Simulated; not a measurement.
# Si: field gradients as cell or settings change, part 2 of 3

Aim: follow the field gradients at the nuclei of Si through further changes. The cell is an entry of the Crystallography Open Database (COD). Its positions were relaxed in an earlier run. Planned: ions relaxed at fixed cell; functional r2SCAN at the relaxed positions; a check of method with width with accuracy; z stretched by -3 %, ions relaxed.

DFT, PBE, plane-wave PAW, default files, scalar-relativistic, frozen cores, as far as a step names no other. Earlier steps stand in the parts before.

**3. Functional r2SCAN at the relaxed positions**

Contents of input.yaml:

```yaml
crystal:
  lattice:
    - [3.96, -2.3793, 0.0]
    - [3.96, 2.3793, 0.0]
    - [0.0, 0.0, 4.7361]
  atoms:
    - { symbol: Si, position: [0.8245616591, 0.1754383409, 0.3249456286] }
    - { symbol: Si, position: [0.6754383409, 0.3245616591, 0.8249456286] }
    - { symbol: Si, position: [0.1754383409, 0.8245616591, 0.6750543714] }
    - { symbol: Si, position: [0.3245616591, 0.6754383409, 0.1750543714] }
    - { symbol: Si, position: [0.2182909072, 0.2182909072, 0.0] }
    - { symbol: Si, position: [0.2817090928, 0.2817090928, 0.5] }
    - { symbol: Si, position: [0.7817090928, 0.7817090928, 0.0] }
    - { symbol: Si, position: [0.7182909072, 0.7182909072, 0.5] }
kpoints:
  mp_grid: { grid: [12, 12, 10] }
scf:
  occupations: { method: fermi_dirac, width: 0.05 }
hamiltonian:
  xc: r2scan
  pseudopotentials: { kind: paw, frozen_core: stored }
output:
  forces: true
  stress: true
  populations: true
  efg: {}
  write_density: true
  write_potential: true
  elf: true
  volumetric_format: npy
```

The run is started by

```sh
$ dft run input.yaml --threads 1 --pin off --max-ram 3072MiB --backend cpu --events-out ev --progress --plain --runs-dir out
```

The log of the run:

```text
Warning: RAYON_NUM_THREADS=1 ignored (pool sized by the plan → 1); use --threads N
Engine: dft, x86_64-unknown-linux-gnu
Pseudopotentials: kind: paw
Pseudopotential: Si, paw, valence charge 4, recommended cutoff 500 eV (meta_gga), Si.paw
Functional definition: r2SCAN
  parameter k0 = 0.174
  parameter k1 = 0.065
  parameter a1 = 4.9479
  exchange = r2scan_x(k0 = k0, k1 = k1, a1 = a1)
  correlation = r2scan_c
Crystal: 8 atoms, lattice volume = 89.247 Å³
Basis set: ecut = 500 eV, 2279 PW (Γ), exchange–correlation on 144×144×144 points (64 copies of the dense FFT grid, shifted against one another)
Bands: 24, of which v1, the nominal top of the filled ones, is band 16 counted from 1 (15 counted from 0)
Symmetry: 8 space group operations
Space group: Cmce (ITA 64), of the structure as read, at distance tolerance 4.5e-5 Å
k-points: 258 of 1440
Non-local potential: Si, projectors of the file, l = 0: 2, l = 1: 2, l = 2: 2
PAW form: soft (Blöchl's): semilocal exchange-correlation on the pseudo side does not see the compensation charge
PAW frozen core: Si, as the file was generated: the input asks for it (`frozen_core: stored`)
PAW one-centre angular grid: Si, 302 points (default); XC on 160 Gauss nodes
Initial density: superposition of atomic densities (neutral atoms: chi_scale 0, normalization atom), corrected by the library's trained network
Initial wavefunctions: pseudopotential atomic-orbital guess
Functional: x = r2scan, c = r2scan; τ floored in thin density (d = 2e-4 eV/Å³)
SCF iter   1: F=—  HF=-5105.166547 eV  |F-HF|=—  |Δ(HF+E_count)|=         —  Δρ=8.03e-3  dr2=5.18e-2  dr2_τ=1.33e-1  ethr=1.77e-3  ⟨swp⟩=7.0  Hψ=37202  notcnv=0  defer=76
preconditioner: auto → Kerker (q_TF=auto, 2.300 Å⁻¹)  [metal: Δε(μ)=0.009 eV  Ē_g=10.077 eV  σ=0.050 eV  W_gap=0.04  n_scr=20 (ndim 8)  ℏωp=22.2 eV  f_vac=0.000  D(μ)=2.35/eV (n_scr^D=20)]
SCF iter   2: F=—  HF=-5105.279017 eV  |F-HF|=—  |Δ(HF+E_count)|=   1.12e-1  Δρ=6.13e-3  dr2=2.89e-2  dr2_τ=3.29e-5  ethr=1.62e-4  ⟨swp⟩=2.1  Hψ=14060  notcnv=0  defer=409
SCF iter   3: F=—  HF=-5105.273746 eV  |F-HF|=—  |Δ(HF+E_count)|=   5.27e-3  Δρ=5.58e-4  dr2=1.23e-4  dr2_τ=4.56e-5  ethr=9.03e-5  ⟨swp⟩=3.0  Hψ=11291  notcnv=0  defer=409
SCF iter   4: F=—  HF=-5105.274243 eV  |F-HF|=—  |Δ(HF+E_count)|=   4.97e-4  Δρ=2.57e-4  dr2=2.35e-5  dr2_τ=1.05e-6  ethr=3.83e-7  ⟨swp⟩=2.0  Hψ=10039  notcnv=0  defer=409
SCF iter   5: F=—  HF=-5105.274267 eV  |F-HF|=—  |Δ(HF+E_count)|=   2.41e-5  Δρ=3.68e-5  dr2=8.71e-7  dr2_τ=3.30e-8  ethr=7.35e-8  ⟨swp⟩=2.0  Hψ=9956  notcnv=0  defer=409
SCF iter   6: F=-5105.274268 eV  HF=-5105.274268 eV  |F-HF|=9.65e-8  |Δ(HF+E_count)|=   1.08e-6  Δρ=8.22e-6  dr2=4.52e-8  dr2_τ=6.96e-10  ethr=3.13e-10  ⟨swp⟩=12.8  Hψ=46078  notcnv=0
SCF 1 converged in 6 iterations: F = -5105.274268 eV  dr2 = 4.52e-8
SCF converged after 6 iterations
Free energy (F): -5105.274268 eV
Harris-Foulkes:  -5105.274268 eV  (|F-HF|=9.65e-8)
Internal energy: -5105.254875 eV  (E = F + TS)
E sigma→0 (E₀):  -5105.264572 eV
Entropy (-TS):   -0.019393 eV (-2.424 meV/atom)
Fermi energy:    14.595484 eV
--- Per-component energies (eV) ---
  E_band       = 240.138063
  E_kinetic    = 381.995512
  E_local      = 91.338048  (includes V_loc(G=0)·N_el)
  E_nonlocal   = 199.918283
  E_hartree    = 2.766793
  E_xc         = -437.552419
  E_vxc        = -437.704496  (∫ρ·V_xc dr)
  E_paw        = -4155.700550  (= ΣΔE_a)
  E_vpaw       = -19.736550  (= ΣTr[D̂ρ^β])
  E_aug_tail   = 0.000036  (compensation charges beyond the density's cutoff)
  E_vtau       = 18.793013  (kinetic-family band-sum trace: ∫τ·v_τ [+ j·A + Jᵃ·Aᵃ] dr)
  E_ewald      = -1188.020577
  E_smearing   = -0.019393  (= −TS)
  E_closure    = 0.000000  (closes the sum)
  Σ components = -5105.274268   (vs F -5105.274268, Δ=0.00e0)
--- Forces (eV/Å), atoms counted from 1 ---
  atom   1  Si    -0.00000000    -0.00009581     0.02095375
  atom   2  Si     0.00000000     0.00009581     0.02095375
  atom   3  Si     0.00000000     0.00009581    -0.02095375
  atom   4  Si    -0.00000000    -0.00009581    -0.02095375
  atom   5  Si    -0.01174505     0.00000000    -0.00000000
  atom   6  Si     0.01174505     0.00000000     0.00000000
  atom   7  Si     0.01174505     0.00000000     0.00000000
  atom   8  Si    -0.01174505     0.00000000    -0.00000000
  max |Σ_I F_I| component: 4.16e-17 eV/Å
--- Stress (GPa, compression-positive) ---
       38.238042       0.000000       0.000000
        0.000000      40.107628       0.000000
        0.000000       0.000000      38.716282
  P = ⅓ Tr σ = 39.0207 GPa (390.207 kbar)
--- PAW observables at the nuclei: V_zz in 10²¹ V/m², potentials from the cell's mean, atoms counted from 1 ---
  atom   1  Si V_zz =    +1.276953   η = 0.7850   by run symmetry: allowed
            electrostatic potential = -1366.428796 V   contact ρ = none
  atom   2  Si V_zz =    +1.276953   η = 0.7850   by run symmetry: allowed
            electrostatic potential = -1366.428796 V   contact ρ = none
  atom   3  Si V_zz =    +1.276953   η = 0.7850   by run symmetry: allowed
            electrostatic potential = -1366.428796 V   contact ρ = none
  atom   4  Si V_zz =    +1.276953   η = 0.7850   by run symmetry: allowed
            electrostatic potential = -1366.428796 V   contact ρ = none
  atom   5  Si V_zz =    -0.767708   η = 0.8072   by run symmetry: allowed
            electrostatic potential = -1366.598651 V   contact ρ = none
  atom   6  Si V_zz =    -0.767708   η = 0.8072   by run symmetry: allowed
            electrostatic potential = -1366.598651 V   contact ρ = none
  atom   7  Si V_zz =    -0.767708   η = 0.8072   by run symmetry: allowed
            electrostatic potential = -1366.598651 V   contact ρ = none
  atom   8  Si V_zz =    -0.767708   η = 0.8072   by run symmetry: allowed
            electrostatic potential = -1366.598651 V   contact ρ = none
--- Band table (eV; the first three rows and the last of 258) ---
  k-point 0: bands = ["-3.3725", "3.1463", "3.5378", "5.0399", "5.8066", "5.8129", "5.8171", "5.8836", "6.6346", "11.0241", "11.1479", "11.1564", "11.4139", "11.4585", "11.8350", "12.2827", "12.6507", "13.5190", "13.8750", "14.0091", "14.3712", "20.9278", "21.8181", "22.4227"]
  k-point 1: bands = ["-3.3041", "2.0729", "4.7279", "5.1056", "5.8704", "5.8767", "5.8795", "5.9481", "6.6999", "10.2489", "10.5851", "10.7048", "10.7335", "10.9705", "11.6752", "12.7290", "13.6394", "14.2122", "14.4410", "14.5396", "14.9463", "19.5881", "22.4672", "22.4823"]
  k-point 2: bands = ["-3.0991", "0.9489", "5.2916", "6.0618", "6.0660", "6.0668", "6.1403", "6.2081", "6.8953", "9.1819", "9.7424", "9.8605", "9.9093", "9.9215", "10.7429", "14.0741", "15.0600", "15.4551", "15.6635", "15.6838", "16.1327", "17.6924", "22.6610", "22.8656"]
  k-point 257: bands = ["0.5226", "0.5226", "0.9731", "0.9731", "4.7185", "4.7185", "5.0970", "5.0970", "13.0611", "13.0611", "13.1015", "13.1015", "13.7054", "13.7054", "14.1633", "14.1633", "14.6037", "14.6037", "15.0785", "15.0785", "17.7143", "17.7143", "18.6955", "18.6955"]
--- Löwdin populations: 8 sites ---
  site symbol       q [e]
     0     Si      3.8360
     1     Si      3.8360
     2     Si      3.8360
     3     Si      3.8360
     4     Si      3.8969
     5     Si      3.8969
     6     Si      3.8969
     7     Si      3.8969
  spilling = 0.033392 (of n_electrons = 32.000000)
```

It took 3.8 min on 1 thread of Intel Xeon at 2.50GHz (Skylake/Cascade Lake), shared host; peak memory 0.9 GiB.

The run ends with no gap over 0.1 eV on the mesh, largest force 0.021 eV/Å, pressure 39.0 GPa.

Beside the values of step 2 (V_zz in 10²¹ V/m²):

```tsv
site	atoms	V_zz, PBE, rigid cores	V_zz, r2SCAN, rigid cores	η, PBE, rigid cores	η, r2SCAN, rigid cores
Si1	1, 2, 3, …	1.24	1.28	0.84	0.78
Si5	5, 6, 7, …	-0.71	-0.77	0.73	0.81
```

The sizes of the gradients above 0.15 moved by 9 % at Si5 (-0.71 to -0.77). The cutoff follows the datasets, from 420 to 500 eV. With rigid cores the core electrons don't respond to the crystal's field.

The maps below are laid out on this run's own conventional cell (a, b, c = 7.920, 4.759, 4.736 Å).

Density in a lattice plane of the grid's cell (edges 7.92 and 4.74 Å, at 0.000 of the third edge), which holds Si.

Ten even steps from '0' (0.05 e/Å³) to '9' (0.52 e/Å³):
```
456863477668986677436865
667788886568886568888776
877668886677877668886677
886568888776667788886568
986677436865456863477668
987675003764346730057678
986677436865456863477668
886568888776667788886568
877668886677877668886677
667788886568886568888776
456863477668986677436865
346730057678987675003764
```
Columns run along the first of these edges and rows up along the second, over one cell in 24 and 12 even steps from the bottom left corner. Atoms in the plane (fractional): Si at (0.22, 0.00), Si at (0.28, 0.50), Si at (0.78, 0.00), Si at (0.72, 0.50).

ELF in the same plane.

Ten even steps from ' ' (0.15) to '@' (0.79):
```
..--++**--....++**++++%%@@%%++++**++....--**++--
++****####%%%%%%**==++******++==**%%%%%%####****
####**++**%%@@%%**++**######**++**%%@@%%**++**##
****++==**%%%%%%####****++****####%%%%%%**==++**
@@%%++++**++....--**++--..--++**--....++**++++%%
@@%%**++**--::++  ====..  ..====  ++::--**++**%%
@@%%++++**++....--**++--..--++**--....++**++++%%
****++==**%%%%%%####****++****####%%%%%%**==++**
####**++**%%@@%%**++**######**++**%%@@%%**++**##
++****####%%%%%%**==++******++==**%%%%%%####****
..--++**--....++**++++%%@@%%++++**++....--**++--
  ..====  ++::--**++**%%@@%%**++**--::++  ====..
```
Columns run along the first of these edges and rows up along the second, over one cell in 24 and 12 even steps from the bottom left corner. Atoms in the plane (fractional): Si at (0.22, 0.00), Si at (0.28, 0.50), Si at (0.78, 0.00), Si at (0.72, 0.50).

Both are smooth fields of the valence electrons: close to the nuclei they are not physical.

Maxima of ELF outside the ion cores: 0.79 on the Si–Si line, 1.2 Å from Si.

**4. Settings changed: scf.occupations.method = tetrahedron, scf.occupations.width removed, accuracy = high**

input.yaml, as its differences from that of step 3:

```diff
@@ -17,5 +17,5 @@
 scf:
-  occupations: { method: fermi_dirac, width: 0.05 }
+  occupations: { method: tetrahedron }
 hamiltonian:
-  xc: r2scan
+  xc: pbe
   pseudopotentials: { kind: paw, frozen_core: stored }
@@ -26,5 +26,2 @@
   efg: {}
-  write_density: true
-  write_potential: true
-  elf: true
-  volumetric_format: npy
+accuracy: high
```

The run is started by

```sh
$ dft run input.yaml --threads 1 --pin off --max-ram 3072MiB --backend cpu --events-out ev --progress --plain --runs-dir out
```

The log of the run:

```text
Warning: output.forces, output.stress, relax.cell or npt_langevin: where a Kohn–Sham band that disperses or a degenerate level is filled in part under the method tetrahedron, the forces or the stress that this run publishes need not agree with its energy (scf.occupations.method in the input reference, under Limitations); prefer a smearing scheme for the forces or the stress
Warning: RAYON_NUM_THREADS=1 ignored (pool sized by the plan → 1); use --threads N
[... 8 set-up lines as earlier in the session ...]
Crystal: 8 atoms, lattice volume = 89.247 Å³
Basis set: ecut = 420 eV, 1741 PW (Γ), exchange–correlation on 72×72×72 points (8 copies of the dense FFT grid, shifted against one another)
Bands: 24, of which v1, the nominal top of the filled ones, is band 16 counted from 1 (15 counted from 0)
[... 2 set-up lines as earlier in the session ...]
k-points: 258 of 1440
[... 6 set-up lines as earlier in the session ...]
SCF iter   1: F=—  HF=-5079.978090 eV  |F-HF|=—  |Δ(HF+E_count)|=         —  Δρ=5.27e-3  dr2=2.60e-2  ethr=1.77e-3  ⟨swp⟩=7.0  Hψ=35766  notcnv=0
preconditioner: auto → Kerker (q_TF=auto, 2.300 Å⁻¹)  [metal: no gap  n_scr=20 (ndim 8)  ℏωp=22.2 eV  f_vac=0.000]
SCF iter   2: F=—  HF=-5079.974962 eV  |F-HF|=—  |Δ(HF+E_count)|=   3.13e-3  Δρ=3.08e-3  dr2=8.66e-3  ethr=8.13e-5  ⟨swp⟩=1.7  Hψ=8646  notcnv=0  defer=438
SCF iter   3: F=—  HF=-5079.973446 eV  |F-HF|=—  |Δ(HF+E_count)|=   1.52e-3  Δρ=1.90e-4  dr2=2.46e-5  ethr=2.70e-5  ⟨swp⟩=2.7  Hψ=10767  notcnv=0  defer=515
SCF iter   4: F=—  HF=-5079.973457 eV  |F-HF|=—  |Δ(HF+E_count)|=   1.14e-5  Δρ=3.06e-5  dr2=6.19e-7  ethr=7.68e-8  ⟨swp⟩=2.6  Hψ=11205  notcnv=0  defer=515
iter 5 met the thresholds in force, and the SCF goes on for the forces or the stress (scf.convergence.dr2_threshold)
SCF iter   5: F=-5079.973456 eV  HF=-5079.973456 eV  |F-HF|=3.87e-9  |Δ(HF+E_count)|=   5.16e-7  Δρ=4.94e-6  dr2=1.66e-8  ethr=3.13e-10  ⟨swp⟩=6.2  Hψ=25509  notcnv=0
SCF iter   6: F=—  HF=-5079.973456 eV  |F-HF|=—  |Δ(HF+E_count)|=   4.46e-8  Δρ=6.14e-7  dr2=4.05e-10  ethr=5.17e-11  ⟨swp⟩=4.1  Hψ=12369  notcnv=0  defer=515
SCF iter   7: F=-5079.973456 eV  HF=-5079.973456 eV  |F-HF|=2.73e-12  |Δ(HF+E_count)|=   1.11e-8  Δρ=9.24e-8  dr2=5.25e-12  ethr=1.00e-12  ⟨swp⟩=4.0  Hψ=19760  notcnv=0
SCF 1 converged in 7 iterations: F = -5079.973456 eV  dr2 = 5.25e-12
SCF converged after 7 iterations
Stability not checked: this state was not tested for a lower state beside it, because cold or Methfessel-Paxton smearing, or corrected tetrahedra, fill the levels in a way that the test cannot read (fill_not_monotonic; see scf.lower_state_search)
Free energy (F): -5079.973456 eV
Harris-Foulkes:  -5079.973456 eV  (|F-HF|=2.73e-12)
Internal energy: -5079.973316 eV  (E = F + TS)
E sigma→0 (E₀):  -5079.973456 eV
Entropy (-TS):   -0.000141 eV (-0.018 meV/atom)
Fermi energy:    14.589455 eV
--- Per-component energies (eV) ---
  E_band       = 252.208462
  E_kinetic    = 381.871464
  E_local      = 83.902878  (includes V_loc(G=0)·N_el)
  E_nonlocal   = 209.579262
  E_hartree    = 2.760315
  E_xc         = -468.136434
  E_vxc        = -409.321688  (∫ρ·V_xc dr)
  E_paw        = -4101.930276  (= ΣΔE_a)
  E_vpaw       = -19.344134  (= ΣTr[D̂ρ^β])
  E_aug_tail   = 0.000052  (compensation charges beyond the density's cutoff)
  E_ewald      = -1188.020577
  E_smearing   = -0.000141  (= −TS)
  E_closure    = 0.000000  (closes the sum)
  Σ components = -5079.973456   (vs F -5079.973456, Δ=0.00e0)
--- Forces (eV/Å), atoms counted from 1 ---
  atom   1  Si     0.00000000    -0.01656764     0.00716495
  atom   2  Si     0.00000000     0.01656764     0.00716495
  atom   3  Si    -0.00000000     0.01656764    -0.00716495
  atom   4  Si    -0.00000000    -0.01656764    -0.00716495
  atom   5  Si    -0.01084915     0.00000000    -0.00000000
  atom   6  Si     0.01084915     0.00000000     0.00000000
  atom   7  Si     0.01084915     0.00000000     0.00000000
  atom   8  Si    -0.01084915     0.00000000    -0.00000000
  max |Σ_I F_I| component: 4.16e-17 eV/Å
--- Stress (GPa, compression-positive) ---
       45.262922       0.000000       0.000000
        0.000000      44.927471       0.000000
        0.000000       0.000000      44.273526
  P = ⅓ Tr σ = 44.8213 GPa (448.213 kbar)
--- PAW observables at the nuclei: V_zz in 10²¹ V/m², potentials from the cell's mean, atoms counted from 1 ---
  atom   1  Si V_zz =    +1.232641   η = 0.8791   by run symmetry: allowed
            electrostatic potential = -1367.047934 V   contact ρ = none
  atom   2  Si V_zz =    +1.232641   η = 0.8791   by run symmetry: allowed
            electrostatic potential = -1367.047934 V   contact ρ = none
  atom   3  Si V_zz =    +1.232641   η = 0.8791   by run symmetry: allowed
            electrostatic potential = -1367.047934 V   contact ρ = none
  atom   4  Si V_zz =    +1.232641   η = 0.8791   by run symmetry: allowed
            electrostatic potential = -1367.047934 V   contact ρ = none
  atom   5  Si V_zz =    -0.672502   η = 0.5663   by run symmetry: allowed
            electrostatic potential = -1367.185968 V   contact ρ = none
  atom   6  Si V_zz =    -0.672502   η = 0.5663   by run symmetry: allowed
            electrostatic potential = -1367.185968 V   contact ρ = none
  atom   7  Si V_zz =    -0.672502   η = 0.5663   by run symmetry: allowed
            electrostatic potential = -1367.185968 V   contact ρ = none
  atom   8  Si V_zz =    -0.672502   η = 0.5663   by run symmetry: allowed
            electrostatic potential = -1367.185968 V   contact ρ = none
--- Band table (eV; the first three rows and the last of 258) ---
  k-point 0: bands = ["-2.4041", "3.7551", "4.1477", "5.6056", "6.2379", "6.2774", "6.3474", "6.3580", "6.9797", "11.2541", "11.3730", "11.3818", "11.6190", "11.6322", "12.0054", "12.3595", "12.7983", "13.4728", "13.8176", "13.9532", "14.1522", "20.6044", "21.4176", "21.9159"]
  k-point 1: bands = ["-2.3394", "2.7481", "5.2666", "5.6675", "6.2993", "6.3390", "6.4075", "6.4167", "7.0421", "10.5034", "10.8431", "10.9162", "10.9452", "11.1991", "11.7715", "12.8471", "13.7212", "14.1290", "14.3565", "14.4840", "14.7460", "19.3176", "21.9720", "22.0186"]
  k-point 2: bands = ["-2.1454", "1.6849", "5.8441", "6.4824", "6.5228", "6.5874", "6.5924", "6.6711", "7.2289", "9.4932", "10.0525", "10.0827", "10.1298", "10.2117", "10.8724", "14.1189", "15.0571", "15.3137", "15.4765", "15.6326", "15.9082", "17.5103", "22.1398", "22.3738"]
  k-point 257: bands = ["1.2824", "1.2824", "1.7072", "1.7072", "5.2452", "5.2452", "5.6225", "5.6225", "13.1549", "13.1549", "13.2069", "13.2069", "13.7391", "13.7391", "14.1428", "14.1428", "14.6427", "14.6427", "14.9554", "14.9554", "17.5542", "17.5542", "18.2909", "18.2909"]
--- Löwdin populations: 8 sites ---
  site symbol       q [e]
     0     Si      3.8464
     1     Si      3.8464
     2     Si      3.8464
     3     Si      3.8464
     4     Si      3.9049
     5     Si      3.9049
     6     Si      3.9049
     7     Si      3.9049
  spilling = 0.031088 (of n_electrons = 32.000000)
```

Wall time 100 s (1 thread of Intel Xeon at 2.50GHz (Skylake/Cascade Lake), shared host); peak memory 0.66 GiB.

The run ends with no gap over 0.1 eV on the mesh, largest force 0.018 eV/Å, pressure 44.8 GPa.

What changed since step 2 (V_zz in 10²¹ V/m²):

```tsv
site	atoms	V_zz, PBE, rigid cores	V_zz, new settings	η, PBE, rigid cores	η, new settings
Si1	1, 2, 3, …	1.24	1.23	0.84	0.88
Si5	5, 6, 7, …	-0.71	-0.67	0.73	0.57
```

The sizes of the gradients above 0.15 moved by 5 % at Si5 (-0.71 to -0.67). The free energy moved by +1.2 meV/atom.

(Part 2 of 3 ends here.)
